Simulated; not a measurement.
**C⁺ in [He] 2s2 2p1: an all-electron calculation**

Aim: the levels, the sizes of the orbitals and the parts of the energy of the carbon ion C+.

Method: scalar-relativistic Kohn-Sham, BLYP, spin-polarised, spherical densities, finite nucleus; open shells are filled with parallel spins first. Code: a radial shooting solver on a logarithmic mesh, Libxc functionals.

## 1. The atom as given

```
element            : carbon (Z = 6)
charge             : +1
electrons          : 5
configuration      : [He] 2s2 2p1
nuclear rms radius : 2.4702 fm
```

The outer shells:

C⁺
```
[He] core
2s [↑↓]
2p [↑ ][  ][  ]
```

## 2. Self-consistent calculation

Settings of this run:

```text
Z 6
configuration [He] 2s2 2p1
relativity scalar-relativistic
functional b88,lyp
spin polarised
nucleus finite rms 2.4702 fm
c 137.035999084
```

The run is started by

```bash
> python run_ks.py task.json out
```

All runs below come from this command, one after another.

Q: Predict the outcome of this run.

The runs gave:

```
                        quantity                   value
                    total energy       -37.43507 hartree
exchange-correlation share of it                 12.92 %
                            −T/E                  0.9982
          highest occupied level       2p up, -17.677 eV
    most extended occupied level  2p up, <r> = 1.48 bohr
 radius at density 0.001 e/bohr³               3.18 bohr
    maxima of the radial density                       2
         ionisation energy, NIST        24.383 (exp.) eV
```

The radial density shows 2 maxima for 2 occupied principal shells. Minus the highest eigenvalue, 17.677 eV, is 72 % of the tabulated ionisation energy (24.383 eV); the potential of a semilocal functional falls off too fast, so its top eigenvalue is too shallow. Open shells are spherical and high-spin; term and fine-structure splittings are not resolved.

**Sources of the measured values.**

NIST reports: ionisation energy of C⁺ 24.3831 eV.

Timing: the run behind this needed 0.2 s of wall time on one thread (processor not recorded).
